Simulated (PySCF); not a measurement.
# From one method to the next for WCl⁻ (quintet)

Aim: see what other levels and later steps give for WCl⁻ (quintet).

The runs use PySCF 2.14.0; method and basis as typed in the scripts.

1 further run of the same task is left out (it didn't finish).

### 1 The starting structure

WCl⁻ (quintet): 2 atoms, charge -1, spin multiplicity 5.

Bond lengths: W1–Cl2 2.355 Å.

### 2 The base run

File input.py:

```python
from pyscf import gto, scf, mp

mol = gto.M(
    atom='W 0 0 0; Cl 0 0 2.355',
    basis='jorge-dzp',
    charge=-1,
    spin=4,
    verbose=4,
)
mf = scf.ROHF(mol)
mf.kernel()
mp.MP2(mf, frozen=28).kernel()
mf.dip_moment()
print('orbital energies (hartree):', mf.mo_energy[..., max(0, mol.nelec[1]-3):mol.nelec[0]+3].round(4))
```

On the command line:

```bash
python input.py
```

The log of the run, shortened:

```text
[lines on the frontier levels of each cycle are left out]
PySCF version 2.14.0

[INPUT] verbose = 4
[INPUT] num. atoms = 2
[INPUT] num. electrons = 92
[INPUT] charge = -1
[INPUT] spin (= nelec alpha-beta = 2S) = 4
[INPUT] symmetry False subgroup None
[INPUT] Mole.unit = angstrom
[INPUT] Symbol           X                Y                Z      unit          X                Y                Z       unit  Magmom
[INPUT]  1 W      0.000000000000   0.000000000000   0.000000000000 AA    0.000000000000   0.000000000000   0.000000000000 Bohr   0.0
[INPUT]  2 Cl     0.000000000000   0.000000000000   2.355000000000 AA    0.000000000000   0.000000000000   4.450305023351 Bohr   0.0

nuclear repulsion = 282.677253221809
number of shells = 32
number of NR pGTOs = 189
number of NR cGTOs = 84
basis = jorge-dzp
ecp = {}

******** <class 'pyscf.scf.rohf.ROHF'> ********
method = ROHF
initial guess = minao
damping factor = 0
level_shift factor = 0
DIIS = <class 'pyscf.scf.diis.CDIIS'>
diis_start_cycle = 1
diis_space = 8
diis_damp = 0
SCF conv_tol = 1e-09
SCF conv_tol_grad = None
SCF max_cycles = 50
direct_scf = True
direct_scf_tol = 1e-13
num. doubly occ = 44  num. singly occ = 4
Set gradient conv threshold to 3.16228e-05
init E= -15196.2608912056
cycle= 1 E= -15736.1518495695  delta_E= -540  |g|= 1.84  |ddm|= 2.99

cycle= 2 E= -15736.1490939177  delta_E= 0.00276  |g|= 0.611  |ddm|= 2.06
cycle= 3 E= -15736.2413024224  delta_E= -0.0922  |g|= 0.423  |ddm|= 1.75
cycle= 4 E= -15736.2826593107  delta_E= -0.0414  |g|= 0.0524  |ddm|= 0.43
cycle= 5 E= -15736.2865036245  delta_E= -0.00384  |g|= 0.0394  |ddm|= 0.167
cycle= 6 E= -15736.2884130092  delta_E= -0.00191  |g|= 0.021  |ddm|= 0.127
cycle= 7 E= -15736.2893524233  delta_E= -0.000939  |g|= 0.00738  |ddm|= 0.134
cycle= 8 E= -15736.2894667377  delta_E= -0.000114  |g|= 0.00195  |ddm|= 0.0588
cycle= 9 E= -15736.2894699792  delta_E= -3.24e-06  |g|= 0.000339  |ddm|= 0.0091
cycle= 10 E= -15736.2894704286  delta_E= -4.49e-07  |g|= 0.000125  |ddm|= 0.00394
cycle= 11 E= -15736.2894704439  delta_E= -1.53e-08  |g|= 4.71e-05  |ddm|= 0.000747
cycle= 12 E= -15736.2894704447  delta_E= -8.88e-10  |g|= 4.15e-06  |ddm|= 0.000107
Extra cycle  E= -15736.2894704448  delta_E= -2.91e-11  |g|= 2.23e-06  |ddm|= 9.86e-06
converged SCF energy = -15736.2894704448

WARN: RMP2 method does not support ROHF method. ROHF object is converted to UHF object and UMP2 method is called.

******** <class 'pyscf.mp.ump2.UMP2'> ********
nocc = (np.int64(20), np.int64(16)), nmo = (56, 56)
frozen orbitals 28
E(UMP2) = -15736.7180131363  E_corr = -0.428542691537344
E(SCS-UMP2) = -15736.6785816758  E_corr = -0.3891112310503
E_corr(same-spin) = -0.144392306301361
E_corr(oppo-spin) = -0.284150385235983

WARN: System has nonzero charge -1; the dipole moment is origin-dependent.
Location of origin: [0. 0. 0.]

Dipole moment(X, Y, Z, Debye):  0.00000, -0.00000, -2.88016
orbital energies (hartree): [-0.2521 -0.2521  0.0067  0.0992  0.1877  0.1877  0.2214  0.2839  0.2915
  0.2915]
```

Run time: 5.5 s. Hardware: 1 thread, shared host.

Base result: E(SCF) = -15736.289470 Eh, 12 cycles, E(MP2) − E(SCF) = -0.42854 Eh.

No relativity is included for the heavy element. The bond length is a typed value, not an optimised one. On these ROHF orbitals the MP2 class gives a UMP2 expression without the singles term, not ROMP2. The dipole of an ion depends on the origin. No search for the lowest state was made; open d or f shells can end in a higher solution. The quintet is typed in the script; nothing here shows that it is the ground state.

### 3 Frozen orbitals 29

Edit 1 changes frozen orbitals: 28 → 29.

Changes to input.py since step 2:

```diff
@@ -11,3 +11,3 @@
 mf.kernel()
-mp.MP2(mf, frozen=28).kernel()
+mp.MP2(mf, frozen=29).kernel()
 mf.dip_moment()
```

On the command line:

```bash
python input.py
```

The log of the run, shortened:

```text
[lines on the frontier levels of each cycle are left out]
[... 36 set-up lines left out, the same as in an earlier log ...]
init E= -15196.2608912056
cycle= 1 E= -15736.1518495695  delta_E= -540  |g|= 1.84  |ddm|= 2.99

cycle= 2 E= -15736.1490939177  delta_E= 0.00276  |g|= 0.611  |ddm|= 2.06
cycle= 3 E= -15736.2413024224  delta_E= -0.0922  |g|= 0.423  |ddm|= 1.75
cycle= 4 E= -15736.2826593107  delta_E= -0.0414  |g|= 0.0524  |ddm|= 0.43
cycle= 5 E= -15736.2865036245  delta_E= -0.00384  |g|= 0.0394  |ddm|= 0.167
cycle= 6 E= -15736.2884130092  delta_E= -0.00191  |g|= 0.021  |ddm|= 0.127
cycle= 7 E= -15736.2893524233  delta_E= -0.000939  |g|= 0.00738  |ddm|= 0.134
cycle= 8 E= -15736.2894667377  delta_E= -0.000114  |g|= 0.00195  |ddm|= 0.0588
cycle= 9 E= -15736.2894699792  delta_E= -3.24e-06  |g|= 0.000339  |ddm|= 0.0091
cycle= 10 E= -15736.2894704286  delta_E= -4.49e-07  |g|= 0.000125  |ddm|= 0.00394
cycle= 11 E= -15736.2894704439  delta_E= -1.53e-08  |g|= 4.71e-05  |ddm|= 0.000747
cycle= 12 E= -15736.2894704447  delta_E= -8.88e-10  |g|= 4.15e-06  |ddm|= 0.000107
Extra cycle  E= -15736.2894704448  delta_E= -2.91e-11  |g|= 2.23e-06  |ddm|= 9.86e-06
converged SCF energy = -15736.2894704448

WARN: RMP2 method does not support ROHF method. ROHF object is converted to UHF object and UMP2 method is called.

******** <class 'pyscf.mp.ump2.UMP2'> ********
nocc = (np.int64(19), np.int64(15)), nmo = (55, 55)
frozen orbitals 29
E(UMP2) = -15736.6975771812  E_corr = -0.408106736394356
E(SCS-UMP2) = -15736.6575595877  E_corr = -0.368089142957536
E_corr(same-spin) = -0.140352623902721
E_corr(oppo-spin) = -0.267754112491635

WARN: System has nonzero charge -1; the dipole moment is origin-dependent.
Location of origin: [0. 0. 0.]

Dipole moment(X, Y, Z, Debye):  0.00000, -0.00000, -2.88016
orbital energies (hartree): [-0.2521 -0.2521  0.0067  0.0992  0.1877  0.1877  0.2214  0.2839  0.2915
  0.2915]
```

It took 5.5 s on 1 thread, shared host.

Result: E(SCF) = -15736.289470 Eh (no change), 12 cycles, E(MP2) − E(SCF) = -0.40811 Eh.

### 4 B3pw91 (ROKS)

Edit 2 changes functional: none (Hartree–Fock) → b3pw91; SCF type: ROHF → ROKS; step after the SCF: mp2 → analyze.

File input.py:

```python
from pyscf import gto, dft

mol = gto.M(
    atom='W 0 0 0; Cl 0 0 2.355',
    basis='jorge-dzp',
    charge=-1,
    spin=4,
    verbose=4,
)
mf = dft.ROKS(mol, xc='b3pw91')
mf.kernel()
mf.analyze()
print('orbital energies (hartree):', mf.mo_energy[..., max(0, mol.nelec[1]-3):mol.nelec[0]+3].round(4))
```

On the command line:

```bash
python input.py
```

The log of the run:

```text
[... 20 set-up lines left out, the same as in an earlier log ...]
******** <class 'pyscf.dft.roks.ROKS'> ********
method = ROKS
[... 13 set-up lines left out, the same as in an earlier log ...]
XC library pyscf.dft.libxc version 7.0.0
    S. Lehtola, C. Steigemann, M. J.T. Oliveira, and M. A.L. Marques.,  SoftwareX 7, 1–5 (2018)
XC functionals = b3pw91
    A. D. Becke.,  J. Chem. Phys. 98, 5648 (1993)
radial grids:
    Treutler-Ahlrichs [JCP 102, 346 (1995); DOI:10.1063/1.469408] (M4) radial grids
[... 1 set-up line left out, the same as in an earlier log ...]
becke partition: Becke, JCP 88, 2547 (1988); DOI:10.1063/1.454033
pruning grids: <function nwchem_prune>
grids dens level: 3
symmetrized grids: False
atomic radii adjust function: <function treutler_atomic_radii_adjust>
small_rho_cutoff = 0
[... 1 set-up line left out, the same as in an earlier log ...]
tot grids = 43192
init E= -15203.0077769391
  HOMO = -0.113001245208797  LUMO = -0.0985277095134496  gap/eV = 0.39384
cycle= 1 E= -15741.5087056612  delta_E= -539  |g|= 9.88  |ddm|= 3.21
  HOMO = 0.110637251722927  LUMO = 0.126437081770483  gap/eV = 0.42994
cycle= 2 E= -15741.4281927805  delta_E= 0.0805  |g|= 0.711  |ddm|= 1.26
  HOMO = 0.144171193767925  LUMO = 0.158336445209927  gap/eV = 0.38546
cycle= 3 E= -15741.2898014363  delta_E= 0.138  |g|= 0.958  |ddm|= 1.84
  HOMO = 0.084217228727506  LUMO = 0.109158963033112  gap/eV = 0.67870
cycle= 4 E= -15741.5955073022  delta_E= -0.306  |g|= 0.0867  |ddm|= 1.26
  HOMO = 0.105509754064464  LUMO = 0.126532585200428  gap/eV = 0.57206
cycle= 5 E= -15741.596915234  delta_E= -0.00141  |g|= 0.045  |ddm|= 0.15
  HOMO = 0.095844384729961  LUMO = 0.121005418339003  gap/eV = 0.68467
cycle= 6 E= -15741.5973261075  delta_E= -0.000411  |g|= 0.0104  |ddm|= 0.0926
  HOMO = 0.0980983311901783  LUMO = 0.122352915516212  gap/eV = 0.66000
cycle= 7 E= -15741.5973703643  delta_E= -4.43e-05  |g|= 0.00599  |ddm|= 0.0297
  HOMO = 0.0973384961970893  LUMO = 0.122168919991587  gap/eV = 0.67567
cycle= 8 E= -15741.597382065  delta_E= -1.17e-05  |g|= 0.00121  |ddm|= 0.00832
  HOMO = 0.0970588553546202  LUMO = 0.122103945017603  gap/eV = 0.68151
cycle= 9 E= -15741.5973829502  delta_E= -8.85e-07  |g|= 0.000259  |ddm|= 0.00498
  HOMO = 0.0971164747532076  LUMO = 0.122144118714898  gap/eV = 0.68104
cycle= 10 E= -15741.5973830218  delta_E= -7.16e-08  |g|= 7.53e-05  |ddm|= 0.00108
  HOMO = 0.0971031754680366  LUMO = 0.122139638639528  gap/eV = 0.68128
cycle= 11 E= -15741.597383025  delta_E= -3.16e-09  |g|= 1.72e-05  |ddm|= 0.000247
  HOMO = 0.0971002565012909  LUMO = 0.122138026376119  gap/eV = 0.68131
cycle= 12 E= -15741.5973830251  delta_E= -1.31e-10  |g|= 2.65e-06  |ddm|= 4.91e-05
  HOMO = 0.097100063077201  LUMO = 0.122138178489053  gap/eV = 0.68132
Extra cycle  E= -15741.5973830251  delta_E= -2.91e-11  |g|= 2.64e-06  |ddm|= 9.63e-06
converged SCF energy = -15741.5973830251
**** SCF Summaries ****
Total Energy =                      -15741.597383025116869
Nuclear Repulsion Energy =             282.677253221808996
One-electron Energy =               -22292.836443377585965
Two-electron Energy =                 6268.561807130660782
Two-electron Coulomb Energy =         6603.550782196279215
DFT Exchange-Correlation Energy =     -334.988975065618661
HOMO-LUMO gap [eV] =                     0.681321823685204
**** MO energy ****
                Roothaan           | alpha              | beta
MO #1   energy= -2348.08696514783  | -2348.08700795015  | -2348.08692234552  occ= 2
MO #2   energy= -388.17942690978   | -388.180955968417  | -388.17789785114   occ= 2
MO #3   energy= -372.209295023666  | -372.210302738535  | -372.2082873088    occ= 2
MO #4   energy= -372.208516451485  | -372.209883548309  | -372.207149354647  occ= 2
MO #5   energy= -372.208516451483  | -372.209883548308  | -372.207149354647  occ= 2
MO #6   energy= -101.319127882898  | -101.319366607754  | -101.318889158042  occ= 2
MO #7   energy= -89.4876344443819  | -89.4884958904265  | -89.4867729983308  occ= 2
MO #8   energy= -81.8282204327287  | -81.8289414119831  | -81.827499453486   occ= 2
MO #9   energy= -81.8254006692413  | -81.8263625914942  | -81.8244387469848  occ= 2
MO #10  energy= -81.8254006692352  | -81.8263625914944  | -81.8244387469849  occ= 2
MO #11  energy= -68.2895078968952  | -68.2902207190874  | -68.2887950746954  occ= 2
MO #12  energy= -68.2889808115177  | -68.2905798816968  | -68.2873817413222  occ= 2
MO #13  energy= -68.2889808115054  | -68.2905798816966  | -68.287381741322   occ= 2
MO #14  energy= -68.2882003233317  | -68.2897686656478  | -68.286631981022   occ= 2
MO #15  energy= -68.2882003061216  | -68.2897686481735  | -68.2866319640766  occ= 2
MO #16  energy= -18.0127326013301  | -18.0161948182114  | -18.0092703844476  occ= 2
MO #17  energy= -14.879656551812   | -14.8827835138134  | -14.8765295898044  occ= 2
MO #18  energy= -14.8734331269073  | -14.8775993492647  | -14.8692669045477  occ= 2
MO #19  energy= -14.8734331269     | -14.8775993492648  | -14.8692669045477  occ= 2
MO #20  energy= -9.25127348622605  | -9.25149971907887  | -9.25104725337609  occ= 2
MO #21  energy= -8.48554034543575  | -8.48783688821147  | -8.48324380265366  occ= 2
MO #22  energy= -8.48188780397267  | -8.4869262753643   | -8.47684933249439  occ= 2
MO #23  energy= -8.48188780396347  | -8.48692627536418  | -8.47684933249426  occ= 2
MO #24  energy= -8.47840118671339  | -8.48337845839322  | -8.47342391497582  occ= 2
MO #25  energy= -8.47839705304863  | -8.48337432860698  | -8.47341977744048  occ= 2
MO #26  energy= -7.0072284070542   | -7.00736014622004  | -7.0070966678779   occ= 2
MO #27  energy= -7.00448735845551  | -7.00493878765978  | -7.00403592924311  occ= 2
MO #28  energy= -7.00448735844907  | -7.00493878765971  | -7.00403592924303  occ= 2
MO #29  energy= -2.29600264447787  | -2.33550691819288  | -2.25649837076077  occ= 2
MO #30  energy= -1.63215672864557  | -1.63611370674674  | -1.62819975054037  occ= 2
MO #31  energy= -1.63031931292139  | -1.63554887135845  | -1.62508975446717  occ= 2
MO #32  energy= -1.63031931291076  | -1.63554887135846  | -1.62508975446718  occ= 2
MO #33  energy= -1.62633359748641  | -1.63337892720846  | -1.61928826778289  occ= 2
MO #34  energy= -1.62632203716311  | -1.63336734295966  | -1.61927673138503  occ= 2
MO #35  energy= -1.62390485836041  | -1.63032583010623  | -1.61748388660354  occ= 2
MO #36  energy= -1.62390485835357  | -1.63032583010623  | -1.61748388660354  occ= 2
MO #37  energy= -1.3764905292329   | -1.41623735193428  | -1.33674370653217  occ= 2
MO #38  energy= -1.35431853690838  | -1.40784126653728  | -1.30079580683581  occ= 2
MO #39  energy= -1.3543185369041   | -1.40784126653721  | -1.30079580683564  occ= 2
MO #40  energy= -0.60441811986867  | -0.606420075916727 | -0.602416163819487 occ= 2
MO #41  energy= -0.179626190287564 | -0.184029446714509 | -0.175222933864984 occ= 2
MO #42  energy= -0.142849544094085 | -0.146870196764197 | -0.138828869489716 occ= 2
MO #43  energy= -0.142849544086101 | -0.146870196764237 | -0.138828869489745 occ= 2
MO #44  energy= 0.0150148521568862 | -0.00297376844102037 | 0.0330034727536126 occ= 2
MO #45  energy= 0.0901466559808192 | 0.000724404121372072 | 0.179568952268529  occ= 1
MO #46  energy= 0.0901466559907349 | 0.000724404121498391 | 0.179568952269292  occ= 1
MO #47  energy= 0.0970999262703384 | 0.00570027505211864 | 0.18849958491527   occ= 1
MO #48  energy= 0.097100063077201  | 0.00570052000782423 | 0.188499613569473  occ= 1
MO #49  energy= 0.122138178489053  | 0.102839122102964  | 0.141437234876876  occ= 0
MO #50  energy= 0.159023756232938  | 0.148440946130424  | 0.169606494202331  occ= 0
MO #51  energy= 0.159023756237557  | 0.148440946130373  | 0.169606494201455  occ= 0
MO #52  energy= 0.222978885870234  | 0.211499069265621  | 0.234458702476401  occ= 0
MO #53  energy= 0.272766493167605  | 0.258628947575728  | 0.286904038757703  occ= 0
MO #54  energy= 0.565659894868421  | 0.562051800183849  | 0.569267989554498  occ= 0
MO #55  energy= 0.600931536100939  | 0.599746638296922  | 0.602116434285854  occ= 0
MO #56  energy= 0.600931536101172  | 0.599746638296777  | 0.60211643428576   occ= 0
MO #57  energy= 0.81718287925694   | 0.809120167459551  | 0.825245591048886  occ= 0
MO #58  energy= 0.866290835774572  | 0.858064858999741  | 0.87451682465066   occ= 0
MO #59  energy= 0.866290835774768  | 0.858064858999791  | 0.874516824650732  occ= 0
MO #60  energy= 0.913664360336821  | 0.911389687749544  | 0.91593903322754   occ= 0
MO #61  energy= 0.913664771702183  | 0.911390091778505  | 0.915939451934308  occ= 0
MO #62  energy= 1.0063550218757    | 0.999066453755959  | 1.01364358999142   occ= 0
MO #63  energy= 1.0832704131715    | 1.04648083176543   | 1.12005999630207   occ= 0
MO #64  energy= 1.08327041317774   | 1.0464808317655    | 1.12005999630219   occ= 0
MO #65  energy= 1.27471772276848   | 1.23837839589667   | 1.31105704060644   occ= 0
MO #66  energy= 1.27472008051692   | 1.23838055278191   | 1.31105959921352   occ= 0
MO #67  energy= 1.2927029075618    | 1.27450468732338   | 1.31090112779801   occ= 0
MO #68  energy= 1.32964995251784   | 1.2897822495707    | 1.36951764415588   occ= 0
MO #69  energy= 1.32964995251885   | 1.28978224957065   | 1.36951764415577   occ= 0
MO #70  energy= 1.38952253007149   | 1.34954345588087   | 1.42950160425861   occ= 0
MO #71  energy= 1.43752810758129   | 1.37271878108655   | 1.50233743534029   occ= 0
MO #72  energy= 1.43752874911767   | 1.37271857921266   | 1.50233892027717   occ= 0
MO #73  energy= 1.44520880648374   | 1.38624041105842   | 1.50417720191692   occ= 0
MO #74  energy= 1.44520880648721   | 1.38624041105841   | 1.50417720191691   occ= 0
MO #75  energy= 1.49961891348806   | 1.45825095386164   | 1.54098687550081   occ= 0
MO #76  energy= 1.4996189134949    | 1.45825095386154   | 1.5409868755009    occ= 0
MO #77  energy= 1.78417412769257   | 1.77024783424081   | 1.79810042113954   occ= 0
MO #78  energy= 2.72738265653597   | 2.72604754148917   | 2.72871777157895   occ= 0
MO #79  energy= 2.72738265653986   | 2.72604754148928   | 2.72871777157905   occ= 0
MO #80  energy= 2.90752515486566   | 2.90419272858681   | 2.91085758114772   occ= 0
MO #81  energy= 9.32829679875704   | 9.3277892844778    | 9.32880431303515   occ= 0
MO #82  energy= 121.263783450051   | 121.263469272791   | 121.2640976273     occ= 0
MO #83  energy= 886.545091959313   | 886.5449823833     | 886.545201535315   occ= 0
MO #84  energy= 5070.28195497999   | 5070.28178378782   | 5070.28212617215   occ= 0
 ** Mulliken pop on meta-lowdin orthogonal AOs  **
 ** Mulliken pop  **
pop of  0 W 1s            1.96875
pop of  0 W 2s            1.96898
pop of  0 W 3s            1.98391
pop of  0 W 4s            1.99206
pop of  0 W 5s            1.99419
pop of  0 W 6s            1.74348
pop of  0 W 7s            0.11665
pop of  0 W 8s            0.08310
pop of  0 W 2px           1.99996
pop of  0 W 2py           1.99996
pop of  0 W 2pz           1.99996
pop of  0 W 3px           1.99979
pop of  0 W 3py           1.99979
pop of  0 W 3pz           1.99976
pop of  0 W 4px           1.99903
pop of  0 W 4py           1.99903
pop of  0 W 4pz           1.99898
pop of  0 W 5px           1.99773
pop of  0 W 5py           1.99773
pop of  0 W 5pz           1.99788
pop of  0 W 6px           0.02772
pop of  0 W 6py           0.02772
pop of  0 W 6pz           0.03929
pop of  0 W 7px           0.00465
pop of  0 W 7py           0.00465
pop of  0 W 7pz           0.00790
pop of  0 W 3dxy          2.00000
pop of  0 W 3dyz          2.00000
pop of  0 W 3dz^2         2.00000
pop of  0 W 3dxz          2.00000
pop of  0 W 3dx2-y2       2.00000
pop of  0 W 4dxy          1.99929
pop of  0 W 4dyz          1.99926
pop of  0 W 4dz^2         1.99909
pop of  0 W 4dxz          1.99926
pop of  0 W 4dx2-y2       1.99929
pop of  0 W 5dxy          1.00000
pop of  0 W 5dyz          1.01425
pop of  0 W 5dz^2         0.41436
pop of  0 W 5dxz          1.01425
pop of  0 W 5dx2-y2       1.00000
pop of  0 W 6dxy          0.00059
pop of  0 W 6dyz          0.00068
pop of  0 W 6dz^2         0.00160
pop of  0 W 6dxz          0.00068
pop of  0 W 6dx2-y2       0.00059
pop of  0 W 4f-3          1.99880
pop of  0 W 4f-2          1.99885
pop of  0 W 4f-1          1.99889
pop of  0 W 4f+0          1.99888
pop of  0 W 4f+1          1.99889
pop of  0 W 4f+2          1.99885
pop of  0 W 4f+3          1.99880
pop of  0 W 5f-3          0.00120
pop of  0 W 5f-2          0.00115
pop of  0 W 5f-1          0.00155
pop of  0 W 5f+0          0.00210
pop of  0 W 5f+1          0.00155
pop of  0 W 5f+2          0.00115
pop of  0 W 5f+3          0.00120
pop of  1 Cl 1s           1.99989
pop of  1 Cl 2s           1.99966
pop of  1 Cl 3s           1.95066
pop of  1 Cl 4s           0.00577
pop of  1 Cl 5s           0.00051
pop of  1 Cl 6s           0.00065
pop of  1 Cl 7s           0.00014
pop of  1 Cl 2px          1.99994
pop of  1 Cl 2py          1.99994
pop of  1 Cl 2pz          1.99993
pop of  1 Cl 3px          1.95204
pop of  1 Cl 3py          1.95204
pop of  1 Cl 3pz          1.72368
pop of  1 Cl 4px          0.00251
pop of  1 Cl 4py          0.00251
pop of  1 Cl 4pz          0.00403
pop of  1 Cl 5px          0.00005
pop of  1 Cl 5py          0.00005
pop of  1 Cl 5pz          0.00019
pop of  1 Cl 3dxy         0.00012
pop of  1 Cl 3dyz         0.00195
pop of  1 Cl 3dz^2        0.00399
pop of  1 Cl 3dxz         0.00195
pop of  1 Cl 3dx2-y2      0.00012
 ** Mulliken atomic charges  **
charge of    0W =     -0.39768
charge of    1Cl =     -0.60232

WARN: System has nonzero charge -1; the dipole moment is origin-dependent.
Location of origin: [0. 0. 0.]

Dipole moment(X, Y, Z, Debye):  0.00000, -0.00000, -2.60030
orbital energies (hartree): [-0.1428 -0.1428  0.015   0.0901  0.0901  0.0971  0.0971  0.1221  0.159
  0.159 ]
```

It took 15 s on 1 thread, shared host.

This run: E(SCF) = -15741.597383 Eh, 12 cycles.

[end of part 1 of 2]
